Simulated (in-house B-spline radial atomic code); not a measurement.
**I²⁷⁺: excited configurations**

How much energy does it take to promote electrons of I²⁷⁺ to other shells? Each configuration is solved by itself and compared with the reference.

Method: Dirac-Hartree-Fock, average of configuration, Fermi nucleus, basis-set limit. Code: in-house B-spline radial atomic code version 1.

### 1 Starting point

```
element       : iodine (Z = 53)
charge        : +27
electrons     : 26
configuration : [Ar] 3d8
Hamiltonian   : Dirac-Coulomb
nucleus       : Fermi, rms radius 4.750 fm
```

The outer shells:

[Ar] 3d8
```
[Ar] core
3d [↑↓][↑↓][↑↓][↑ ][↑ ]
```

The boxes draw the filling by Hund's rule, which heavy ions in jj coupling don't follow; these runs average over all states of the configuration.

Input settings:

```ini
Z = 53
electrons = 26.0
configuration = [Ar] 3d8
hamiltonian = dirac
method = hf
spin_polarised = False
nucleus = fermi
rms_radius = 4.75
mass_number = 127
atomic_mass = 126.904472592
speed_of_light = 137.035999084
```

From the earlier run of the reference: total energy -6712.924315 hartree. Levels, eight at most:

| orbital | occupation | energy (eV) | <r> (bohr) |
| --- | --- | --- | --- |
| 2s1/2 | 2 | -6240.45 | 0.1162 |
| 2p1/2 | 2 | -5907.80 | 0.09818 |
| 2p3/2 | 4 | -5605.98 | 0.1038 |
| 3s1/2 | 2 | -1998.44 | 0.3034 |
| 3p1/2 | 2 | -1860.81 | 0.2927 |
| 3p3/2 | 4 | -1798.21 | 0.3026 |
| 3d3/2 | 3.2 | -1574.50 | 0.2706 |
| 3d5/2 | 4.8 | -1561.15 | 0.2737 |

### 2 Run with [Ar] 3d7 6f1

Settings: those of step 1 with these lines changed.

```diff
@@ -2,3 +2,3 @@
 electrons = 26.0
-configuration = [Ar] 3d8
+configuration = [Ar] 3d7 6f1
 hamiltonian = dirac
```

Results of the run (chosen fields of its result record, rounded):

```text
status: converged
iterations: 8
energy [hartree]: {"total": -6666.77196004, "kinetic": 7087.93563002, "nuclear": -15155.636665, "coulomb": 1539.51615816, "exact_exchange": -138.587083188}
breit [hartree]: {"gaunt": 5.777938, "retardation": -0.5826802, "frequency_dependence": -0.05790408}
qed [hartree]: {"self_energy": 4.09498, "uehling": -0.5595166, "wichmann_kroll": 0.01281379}
recoil [hartree]: 0.02010186
total_with_corrections [hartree]: -6658.06622761
orbitals [hartree, bohr; first row names the columns]:
  - ["name", "occ", "eps", "<r>"]
  - ["1s1/2", 2.0, -1266.227, 0.027215]
  - ["2s1/2", 2.0, -232.15735, 0.1161]
  - ["2p1/2", 2.0, -219.96152, 0.09809]
  - ["2p3/2", 4.0, -208.8575, 0.10365]
  - ["3s1/2", 2.0, -75.435163, 0.30137]
  - ["3p1/2", 2.0, -70.394293, 0.29044]
  - ["3p3/2", 4.0, -68.053609, 0.30017]
  - ["3d3/2", 2.8, -60.095159, 0.26739]
  - ["3d5/2", 4.2, -59.592825, 0.27044]
  - ["6f5/2", 0.42857, -11.297631, 1.6393]
  - ["6f7/2", 0.57143, -11.286913, 1.6413]
sum_r [bohr^k]: {"-1": 285.9595, "1": 6.80666, "2": 4.579589}
energy_minus_base [hartree]: 46.152355
energy_minus_base_with_corrections [hartree]: 46.1273715
```

It took 1.1 s on 1 thread, shared host.

energy_minus_base is the energy less that of the reference run.

### 3 [Ar] 3d7 5s1

Settings: those of step 2 with these lines changed.

```diff
@@ -2,3 +2,3 @@
 electrons = 26.0
-configuration = [Ar] 3d7 6f1
+configuration = [Ar] 3d7 5s1
 hamiltonian = dirac
```

Results of the run:

```text
status: converged
iterations: 8
energy [hartree]: {"total": -6675.89991603, "kinetic": 7098.06814275, "nuclear": -15184.2567959, "coulomb": 1548.99152758, "exact_exchange": -138.70279048}
breit [hartree]: {"gaunt": 5.785983, "retardation": -0.5835286, "frequency_dependence": -0.05783381}
qed [hartree]: {"self_energy": 4.101569, "uehling": -0.5603455, "wichmann_kroll": 0.01283253}
recoil [hartree]: 0.02014273
total_with_corrections [hartree]: -6667.18109635
orbitals [hartree, bohr; first row names the columns]:
  - ["name", "occ", "eps", "<r>"]
  - ["1s1/2", 2.0, -1265.7638, 0.027216]
  - ["2s1/2", 2.0, -231.7669, 0.11611]
  - ["2p1/2", 2.0, -219.55094, 0.098102]
  - ["2p3/2", 4.0, -208.45018, 0.10366]
  - ["3s1/2", 2.0, -75.105972, 0.30136]
  - ["3p1/2", 2.0, -70.049115, 0.29053]
  - ["3p3/2", 4.0, -67.710071, 0.30027]
  - ["3d3/2", 2.8, -59.740483, 0.26752]
  - ["3d5/2", 4.2, -59.238864, 0.27057]
  - ["5s1/2", 1.0, -20.420027, 1.0345]
sum_r [bohr^k]: {"-1": 286.4995, "1": 6.202253, "2": 2.717284}
energy_minus_base [hartree]: 37.024399
energy_minus_base_with_corrections [hartree]: 37.0125028
```

It took 0.79 s on 1 thread, shared host.

Radial density 4πr²n(r) and radial functions P(r) = rR(r):

| r (bohr) | 4πr²n | 3d5/2 | 5s1/2 |
| --- | --- | --- | --- |
| 0.00218 | 7.303 | 0.0001 | 0.1029 |
| 0.00323 | 13.49 | 0.0002 | 0.1391 |
| 0.00477 | 23.53 | 0.0005 | 0.1816 |
| 0.00704 | 37.96 | 0.0017 | 0.2257 |
| 0.0104 | 54.82 | 0.0050 | 0.2585 |
| 0.0154 | 67.66 | 0.0148 | 0.2551 |
| 0.0227 | 68.51 | 0.0416 | 0.1798 |
| 0.0335 | 61.06 | 0.1109 | 0.0026 |
| 0.0495 | 65.93 | 0.2737 | -0.2506 |
| 0.0732 | 84.87 | 0.6051 | -0.4221 |
| 0.108 | 76.85 | 1.1405 | -0.2480 |
| 0.160 | 53.44 | 1.7423 | 0.3130 |
| 0.236 | 61.04 | 1.9723 | 0.5911 |
| 0.348 | 40.61 | 1.4897 | -0.1473 |
| 0.515 | 7.638 | 0.6281 | -0.8271 |
| 0.760 | 0.3115 | 0.1140 | 0.3532 |
| 1.12 | 1.533 | 0.0059 | 1.2378 |
| 1.66 | 0.1616 | 0.0000 | 0.4019 |
| 2.45 | 0.0003790 | 0.0000 | 0.0195 |
| 3.62 | 6.065e-09 | 0.0000 | 0.0001 |

Clear maxima of the radial density (full grid of the record): 0.019, 0.089, 0.24, 1.1 bohr.

X-ray form factor of the spherical density:

| sinθ/λ (1/Å) | f (electrons) |
| --- | --- |
| 0 | 26.000 |
| 0.1 | 25.803 |
| 0.2 | 25.250 |
| 0.3 | 24.437 |
| 0.4 | 23.471 |
| 0.6 | 21.361 |
| 0.8 | 19.111 |
| 1 | 16.714 |
| 1.4 | 12.196 |
| 1.8 | 9.009 |
| 2.5 | 6.189 |
| 4 | 3.928 |
| 6 | 2.063 |

### 4 [Ne] 3s2 3p5 3d8 6d1

Settings: those of step 3 with these lines changed.

```diff
@@ -2,3 +2,3 @@
 electrons = 26.0
-configuration = [Ar] 3d7 5s1
+configuration = [Ne] 3s2 3p5 3d8 6d1
 hamiltonian = dirac
```

Results of the run:

```text
status: converged
iterations: 8
energy [hartree]: {"total": -6658.21084739, "kinetic": 7076.77435139, "nuclear": -15139.7583544, "coulomb": 1542.172282, "exact_exchange": -137.399126429}
breit [hartree]: {"gaunt": 5.733435, "retardation": -0.5761323, "frequency_dependence": -0.05643333}
qed [hartree]: {"self_energy": 4.091725, "uehling": -0.5594511, "wichmann_kroll": 0.01281165}
recoil [hartree]: 0.02002331
total_with_corrections [hartree]: -6649.54486979
orbitals [hartree, bohr; first row names the columns]:
  - ["name", "occ", "eps", "<r>"]
  - ["1s1/2", 2.0, -1266.3831, 0.027212]
  - ["2s1/2", 2.0, -231.92692, 0.11609]
  - ["2p1/2", 2.0, -219.75394, 0.098194]
  - ["2p3/2", 4.0, -208.63961, 0.10377]
  - ["3s1/2", 2.0, -75.154886, 0.3018]
  - ["3p1/2", 1.6667, -70.340535, 0.29061]
  - ["3p3/2", 3.3333, -68.011854, 0.30032]
  - ["3d3/2", 3.2, -59.85598, 0.26792]
  - ["3d5/2", 4.8, -59.358118, 0.27097]
  - ["6d3/2", 0.4, -12.066274, 1.6375]
  - ["6d5/2", 0.6, -12.027644, 1.6432]
sum_r [bohr^k]: {"-1": 285.6599, "1": 6.78603, "2": 4.542943}
energy_minus_base [hartree]: 54.7134676
energy_minus_base_with_corrections [hartree]: 54.6487293
```

Run time: 0.98 s. Hardware: 1 thread, shared host.

### 5 Run with [Ne] 3s2 3p5 3d9

Settings: those of step 4 with these lines changed.

```diff
@@ -2,3 +2,3 @@
 electrons = 26.0
-configuration = [Ne] 3s2 3p5 3d8 6d1
+configuration = [Ne] 3s2 3p5 3d9
 hamiltonian = dirac
```

Results of the run:

```text
status: converged
iterations: 8
energy [hartree]: {"total": -6703.37456308, "kinetic": 7121.71119241, "nuclear": -15289.6600013, "coulomb": 1606.7646237, "exact_exchange": -142.190377933}
breit [hartree]: {"gaunt": 5.763938, "retardation": -0.5802456, "frequency_dependence": -0.05632475}
qed [hartree]: {"self_energy": 4.089483, "uehling": -0.5591826, "wichmann_kroll": 0.0128055}
recoil [hartree]: 0.02003013
total_with_corrections [hartree]: -6694.68405939
orbitals [hartree, bohr; first row names the columns]:
  - ["name", "occ", "eps", "<r>"]
  - ["1s1/2", 2.0, -1263.5138, 0.027211]
  - ["2s1/2", 2.0, -229.13203, 0.11618]
  - ["2p1/2", 2.0, -216.9346, 0.098275]
  - ["2p3/2", 4.0, -205.83111, 0.10387]
  - ["3s1/2", 2.0, -73.157397, 0.30381]
  - ["3p1/2", 1.6667, -68.326529, 0.29287]
  - ["3p3/2", 3.3333, -66.037565, 0.30276]
  - ["3d3/2", 3.6, -57.625015, 0.2711]
  - ["3d5/2", 5.4, -57.138397, 0.27423]
sum_r [bohr^k]: {"-1": 288.4883, "1": 5.460516, "2": 1.623809}
energy_minus_base [hartree]: 9.54975195
energy_minus_base_with_corrections [hartree]: 9.50953972
```

Wall time 0.74 s (1 thread, shared host).

### 6 [Ar] 3d7 5f1

Settings: those of step 5 with these lines changed.

```diff
@@ -2,3 +2,3 @@
 electrons = 26.0
-configuration = [Ne] 3s2 3p5 3d9
+configuration = [Ar] 3d7 5f1
 hamiltonian = dirac
```

Results of the run:

```text
status: converged
iterations: 8
energy [hartree]: {"total": -6671.83044046, "kinetic": 7092.98487602, "nuclear": -15174.6579154, "coulomb": 1548.51528816, "exact_exchange": -138.672689255}
breit [hartree]: {"gaunt": 5.778352, "retardation": -0.5828353, "frequency_dependence": -0.05789692}
qed [hartree]: {"self_energy": 4.094905, "uehling": -0.5595093, "wichmann_kroll": 0.01281363}
recoil [hartree]: 0.02011296
total_with_corrections [hartree]: -6663.12449807
orbitals [hartree, bohr; first row names the columns]:
  - ["name", "occ", "eps", "<r>"]
  - ["1s1/2", 2.0, -1265.8668, 0.027215]
  - ["2s1/2", 2.0, -231.79298, 0.1161]
  - ["2p1/2", 2.0, -219.59787, 0.09809]
  - ["2p3/2", 4.0, -208.49361, 0.10365]
  - ["3s1/2", 2.0, -75.083798, 0.30145]
  - ["3p1/2", 2.0, -70.042327, 0.29054]
  - ["3p3/2", 4.0, -67.703268, 0.30028]
  - ["3d3/2", 2.8, -59.741495, 0.26751]
  - ["3d5/2", 4.2, -59.239506, 0.27056]
  - ["5f5/2", 0.42857, -16.360625, 1.0618]
  - ["5f7/2", 0.57143, -16.343059, 1.0635]
sum_r [bohr^k]: {"-1": 286.3184, "1": 6.230685, "2": 2.810634}
energy_minus_base [hartree]: 41.0938746
energy_minus_base_with_corrections [hartree]: 41.069101
```

Wall time 1 s (1 thread, shared host).

### 7 All configurations in order

| net move | configuration | energy above the reference (eV) | with Breit, QED, recoil (eV) | largest <r> (bohr) |
| --- | --- | --- | --- | --- |
| 3p → 3d | [Ne] 3s2 3p5 3d9 | 259.86 | 258.77 | 0.304 |
| 3d → 5s | [Ar] 3d7 5s1 | 1007.49 | 1007.16 | 1.03 |
| 3d → 5f | [Ar] 3d7 5f1 | 1118.22 | 1117.55 | 1.06 |
| 3d → 6f | [Ar] 3d7 6f1 | 1255.87 | 1255.19 | 1.64 |
| 3p → 6d | [Ne] 3s2 3p5 3d8 6d1 | 1488.83 | 1487.07 | 1.64 |

Quantum defects of the promoted electron, δ = n − ζ/√(−2ε) with ζ = 28 and ε its orbital energy in hartree:

| promotion | δ |
| --- | --- |
| 3d → 5s | 0.619 |
| 3d → 5f | 0.104 |
| 3d → 6f | 0.108 |
| 3p → 6d | 0.295 |

What this shows: At the bottom stands 3p → 3d (259.86 eV), at the top 3p → 6d (1488.83 eV). Two partly filled shells share a symmetry and can mix in the average, which may lower the energy, for: 3p → 6d. These are averages over configurations, without correlation, not spectroscopic levels.
